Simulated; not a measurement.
# CH6NPSi: a spread of methods and bases

Aim: run CH6NPSi under a spread of inputs, and see what each costs and gives.

Computed with an electronic-structure code, Gaussian basis. Level: the settings change from run to run.

**1. The geometry**

The structure was relaxed beforehand with PBE0-D4 in a triple-zeta def2 set.

10 atoms, charge 0, spin multiplicity 1.

Atoms are counted from 1 here; the program's logs count them from 0.

Bond lengths: P1–N2 1.687 Å, P1–H5 1.433 Å, P1–H6 1.426 Å, N2–C3 1.482 Å, N2–Si4 1.703 Å, C3–Si4 1.838 Å, C3–H7 1.089 Å, C3–H8 1.092 Å, Si4–H9 1.479 Å, Si4–H10 1.481 Å. Angles: N2–P1–H5 101.1°, N2–P1–H6 99.5°, H5–P1–H6 92.0°, P1–N2–C3 130.5°, P1–N2–Si4 143.7°, C3–N2–Si4 70.1°, N2–C3–Si4 60.6°, N2–C3–H7 115.0°, N2–C3–H8 115.5°, Si4–C3–H7 122.8°, Si4–C3–H8 118.8°, H7–C3–H8 113.2°, N2–Si4–C3 49.3°, N2–Si4–H9 118.1°, N2–Si4–H10 119.5°, C3–Si4–H9 123.7°, C3–Si4–H10 119.1°, H9–Si4–H10 112.8°.

**2. B2PLYP/aug-pcseg-2**

Set apart from the defaults: atoms shaken by 0.08 Å.

Contents of in.yaml:

```yaml
crystal:
  periodic: [false, false, false]
  atoms:
    - {symbol: P, position_ang: [0.149995, 1.912119, -0.723272]}
    - {symbol: N, position_ang: [-0.037539, 0.130197, -0.516919]}
    - {symbol: C, position_ang: [-0.627828, -0.449810, 0.499223]}
    - {symbol: Si, position_ang: [0.746969, -1.311807, -0.322668]}
    - {symbol: H, position_ang: [0.331748, 2.244686, 0.504706]}
    - {symbol: H, position_ang: [-1.255131, 2.216638, -0.809830]}
    - {symbol: H, position_ang: [-1.682000, -0.944790, 0.389776]}
    - {symbol: H, position_ang: [-0.531835, -0.121349, 1.741467]}
    - {symbol: H, position_ang: [0.807791, -2.235357, -1.262987]}
    - {symbol: H, position_ang: [2.070511, -1.252506, 0.425596]}
basis:
  gaussian: {orbitals: aug-pcseg-2}
hamiltonian: {xc: {name: B2PLYP}}
```

Started as:

```console
dft run in.yaml --threads 2 --pin off --events-out ev --progress --plain --max-ram 4352MiB
```

Log:

```text
Functional definition: B2PLYP
  name "B2PLYP"
  cite "Grimme, J. Chem. Phys. 124, 034108 (2006) doi:10.1063/1.2148954"
  cite "Becke, Phys. Rev. A 38, 3098 (1988) doi:10.1103/PhysRevA.38.3098"
  cite "Lee, Yang & Parr, Phys. Rev. B 37, 785 (1988) doi:10.1103/PhysRevB.37.785"
  parameter a = 0.53
  parameter c = 0.27
  exchange = (1 - a)*b88_x + a*exact_x
  correlation = (1 - c)*lyp_c + c*(mp2_os + mp2_ss)
2026 factors; integrals over basis functions are off by at most 1.0e-3 eV
mean field evaluation 1: about -19767.3266 eV, gradient 6.0e1 eV
mean field evaluation 2: about -19767.5000 eV, gradient 6.0e1 eV
mean field evaluation 4: about -19775.0848 eV, gradient 6.3e0 eV
mean field evaluation 8: about -19775.1821 eV, gradient 6.2e-1 eV
mean field evaluation 16: about -19775.1830 eV, gradient 1.4e-4 eV
mean field -19775.18296791 eV, -726.7245699704 hartree, gradient 1.2e-6 eV, S^2 0.000000; 0 other end points of the search recorded, 0 dependent functions left out
12 core orbitals not correlated: weight in the atoms' cores, before any rotation towards them, 1.000 or more for the frozen orbitals, at most 0.000 for the correlated occupied ones
reference -19775.18317900 eV, -726.7245777275 hartree; 12, 12 occupied and 306, 306 virtual orbitals, 2026 factors
second order -21.88518072 eV of doubles, -0.00000000 eV of singles
Total energy: -19781.09217779 eV, -726.9417294280 hartree
```

It took 24 s on 2 threads of Arm Neoverse V1, shared host; peak memory 1.4 GiB.

**3. B2GP-PLYP/STO-3G**

Set apart from the defaults: density fitting with def2-universal-jkfit, a point charge of 0.50 e beside it.

Contents of in.yaml:

```yaml
crystal:
  periodic: [false, false, false]
  atoms:
    - {symbol: P, position_ang: [0.160127, 1.843919, -0.713591]}
    - {symbol: N, position_ang: [-0.024155, 0.177697, -0.520547]}
    - {symbol: C, position_ang: [-0.659825, -0.600232, 0.569525]}
    - {symbol: Si, position_ang: [0.824679, -1.278472, -0.275094]}
    - {symbol: H, position_ang: [0.319957, 2.263952, 0.646694]}
    - {symbol: H, position_ang: [-1.211580, 2.231879, -0.724485]}
    - {symbol: H, position_ang: [-1.669586, -0.947759, 0.357443]}
    - {symbol: H, position_ang: [-0.549669, -0.181921, 1.571974]}
    - {symbol: H, position_ang: [0.765726, -2.305656, -1.337857]}
    - {symbol: H, position_ang: [2.127425, -1.254606, 0.428938]}
basis:
  gaussian: {orbitals: STO-3G, fitting: {mean_field: def2-universal-jkfit}, point_charges: [{charge: 0.50, position_ang: [5.181, 0.033, -0.028]}]}
hamiltonian: {xc: {name: B2GP-PLYP}}
```

Launched as before.

Log (excerpt; [...] marks lines left out):

```text
Functional definition: B2GP-PLYP
  name "B2GP-PLYP"
  cite "Karton, Tarnopolsky, Lamère, Schatz & Martin, J. Phys. Chem. A 112, 12868 (2008) doi:10.1021/jp801805p"
  cite "Becke, Phys. Rev. A 38, 3098 (1988) doi:10.1103/PhysRevA.38.3098"
  cite "Lee, Yang & Parr, Phys. Rev. B 37, 785 (1988) doi:10.1103/PhysRevB.37.785"
[...]
516 factors; integrals over basis functions are off by at most 8.1e-3 eV
[...]
mean field -19542.41072163 eV, -718.1703476981 hartree, gradient 3.3e-6 eV, S^2 0.000000; 0 other end points of the search recorded, 0 dependent functions left out
12 core orbitals not correlated: weight in the atoms' cores, before any rotation towards them, 0.999 or more for the frozen orbitals, at most 0.000 for the correlated occupied ones
reference -19542.41080965 eV, -718.1703509328 hartree; 12, 12 occupied and 10, 10 virtual orbitals, 516 factors
second order -5.97896319 eV of doubles, -0.00000000 eV of singles
Total energy: -19544.56323640 eV, -718.2494511569 hartree
```

Wall time 0.8 s (2 threads of Arm Neoverse V1, shared host).

**4. PBEsol/pcseg-2**

Set apart from the defaults: multiplicity 3.

Edit in.yaml of step 3 so:

```diff
@@ -14,3 +14,4 @@
 basis:
-  gaussian: {orbitals: STO-3G, fitting: {mean_field: def2-universal-jkfit}, point_charges: [{charge: 0.50, position_ang: [5.181, 0.033, -0.028]}]}
-hamiltonian: {xc: {name: B2GP-PLYP}}
+  gaussian: {orbitals: pcseg-2}
+magnetization: {spin_polarized: true, initial_magnetization: 2}
+hamiltonian: {xc: {name: PBEsol}}
```

Launched as before.

Log:

```text
Functional definition: PBEsol
  name "PBEsol"
  cite "Perdew et al., Phys. Rev. Lett. 100, 136406 (2008) doi:10.1103/PhysRevLett.100.136406"
  cite "Perdew, Burke & Ernzerhof, Phys. Rev. Lett. 77, 3865 (1996) doi:10.1103/PhysRevLett.77.3865"
  parent pbesol
  exchange = pbesol_x
  correlation = pbesol_c
1146 factors; their error is unknown
mean field evaluation 1: about -19714.5194 eV, gradient 6.5e1 eV
mean field evaluation 2: about -19523.2210 eV, gradient 1.6e2 eV
mean field evaluation 4: about -19720.4773 eV, gradient 4.2e1 eV
mean field evaluation 8: about -19734.3418 eV, gradient 7.5e0 eV
mean field evaluation 16: about -19734.6605 eV, gradient 2.3e-1 eV
mean field evaluation 32: about -19734.6607 eV, gradient 6.8e-5 eV
mean field evaluation 64: about -19733.7098 eV, gradient 2.8e0 eV
mean field -19734.66065360 eV, -725.2354023863 hartree, gradient 1.4e-5 eV, S^2 2.003621; 8 other end points of the search recorded, 0 dependent functions left out
reference -19734.66071014 eV, -725.2354044641 hartree; 25, 23 occupied and 187, 189 virtual orbitals, 1146 factors
Total energy: -19734.66071014 eV, -725.2354044641 hartree
```

It took 19 s on 2 threads of Arm Neoverse V1, shared host; peak memory 0.59 GiB.

⟨S²⟩ 2.004.

**5. LC-wPBE/def2-TZVPD**

This run has finite nuclei, high accuracy.

Edit in.yaml of step 4 so:

```diff
@@ -14,4 +14,4 @@
 basis:
-  gaussian: {orbitals: pcseg-2}
-magnetization: {spin_polarized: true, initial_magnetization: 2}
-hamiltonian: {xc: {name: PBEsol}}
+  gaussian: {orbitals: def2-TZVPD, nuclear_model: gaussian}
+hamiltonian: {xc: {name: LC-wPBE}}
+accuracy: high
```

The command is unchanged.

Log (excerpt; [...] marks lines left out):

```text
Functional definition: LC-wPBE
  name "LC-wPBE"
  cite "Vydrov & Scuseria, J. Chem. Phys. 125, 234109 (2006) doi:10.1063/1.2409292"
  cite "Heyd & Scuseria, J. Chem. Phys. 120, 7274 (2004) doi:10.1063/1.1668634"
  cite "Ernzerhof & Perdew, J. Chem. Phys. 109, 3313 (1998) doi:10.1063/1.476928"
  cite "Perdew, Burke & Ernzerhof, Phys. Rev. Lett. 77, 3865 (1996) doi:10.1103/PhysRevLett.77.3865"
  parent pbe
[...]
3636 factors; integrals over basis functions are off by at most 4.1e-9 eV
909 factors; integrals over basis functions are off by at most 1.9e-9 eV
[...]
mean field -19784.66860251 eV, -727.0731606123 hartree, gradient 4.2e-8 eV, S^2 0.000000; 0 other end points of the search recorded, 0 dependent functions left out
reference -19784.66860251 eV, -727.0731606123 hartree; 24, 24 occupied and 190, 190 virtual orbitals, 3636 factors
Total energy: -19784.66860251 eV, -727.0731606123 hartree
```

Run time: 20 s. Hardware: 2 threads of Arm Neoverse V1, shared host; peak memory 1.4 GiB.

**6. r2SCANh/ANO-RCC-VTZP**

This run has atoms shaken by 0.03 Å, a grid of angular degree 23, D3(BJ) with three-body dispersion, high accuracy.

Contents of in.yaml:

```yaml
crystal:
  periodic: [false, false, false]
  atoms:
    - {symbol: P, position_ang: [0.193692, 1.871348, -0.734702]}
    - {symbol: N, position_ang: [-0.010856, 0.138533, -0.512477]}
    - {symbol: C, position_ang: [-0.604067, -0.596904, 0.574994]}
    - {symbol: Si, position_ang: [0.787092, -1.262567, -0.278126]}
    - {symbol: H, position_ang: [0.282110, 2.234339, 0.678426]}
    - {symbol: H, position_ang: [-1.201870, 2.272192, -0.710164]}
    - {symbol: H, position_ang: [-1.677095, -0.970853, 0.371129]}
    - {symbol: H, position_ang: [-0.590777, -0.195127, 1.545111]}
    - {symbol: H, position_ang: [0.786113, -2.305326, -1.370280]}
    - {symbol: H, position_ang: [2.104958, -1.270457, 0.403225]}
basis:
  gaussian: {orbitals: ANO-RCC-VTZP, final_grid: {core_spheres: 8, valence_spheres: 7, degree: 23}}
hamiltonian: {xc: {name: r2SCANh}, dispersion: d3bjatm}
accuracy: high
output: {forces: true}
```

Launched as before.

Log (excerpt; [...] marks lines left out):

```text
Functional definition: r2SCANh
  name "r2SCANh"
  cite "Bursch, Neugebauer, Ehlert & Grimme, J. Chem. Phys. 156, 134105 (2022) doi:10.1063/5.0086040"
  cite "Furness, Kaplan, Ning, Perdew & Sun, J. Phys. Chem. Lett. 11, 8208 (2020) doi:10.1021/acs.jpclett.0c02405"
  cite "Furness, Kaplan, Ning, Perdew & Sun, J. Phys. Chem. Lett. 11, 9248 (2020) doi:10.1021/acs.jpclett.0c03077"
  parent r2scan
[...]
4041 factors; integrals over basis functions are off by at most 3.7e-9 eV
[...]
mean field -19828.41339835 eV, -728.6807522079 hartree, gradient 6.2e-8 eV, S^2 0.000000; 0 other end points of the search recorded, 0 dependent functions left out
[...]
reference -19828.41340004 eV, -728.6807522702 hartree; 24, 24 occupied and 188, 188 virtual orbitals, 4041 factors
Total energy: -19828.48283939 eV, -728.6833041192 hartree
Relativity: scalar
Atom 0 at     0.193692     1.871348    -0.734702 Å, force    -0.771720    -0.982961     1.050386 eV/Å
Atom 1 at    -0.010856     0.138533    -0.512477 Å, force    -0.453266     3.915123    -1.261299 eV/Å
Atom 2 at    -0.604067    -0.596904     0.574994 Å, force    -3.933459    -1.238453    -0.185668 eV/Å
Atom 3 at     0.787092    -1.262567    -0.278126 Å, force     2.736545    -2.932816    -0.743947 eV/Å
Atom 4 at     0.282110     2.234339     0.678426 Å, force     0.140896    -0.081591    -0.607617 eV/Å
Atom 5 at    -1.201870     2.272192    -0.710164 Å, force     0.473018    -0.232296    -0.164230 eV/Å
Atom 6 at    -1.677095    -0.970853     0.371129 Å, force     1.564087     0.493153     0.178342 eV/Å
Atom 7 at    -0.590777    -0.195127     1.545111 Å, force     0.460025     0.671768     1.311260 eV/Å
Atom 8 at     0.786113    -2.305326    -1.370280 Å, force    -0.165322     0.335950     0.418875 eV/Å
Atom 9 at     2.104958    -1.270457     0.403225 Å, force    -0.050803     0.052124     0.003897 eV/Å
Dipole moment:    -0.042440    -0.118012     0.161307 e Å
```

Wall time 6.1 min (2 threads of Arm Neoverse V1, shared host); peak memory 1.6 GiB.

Largest force 4.138 eV/Å, dipole 0.98 D.

(Continued in part 2 of 2.)
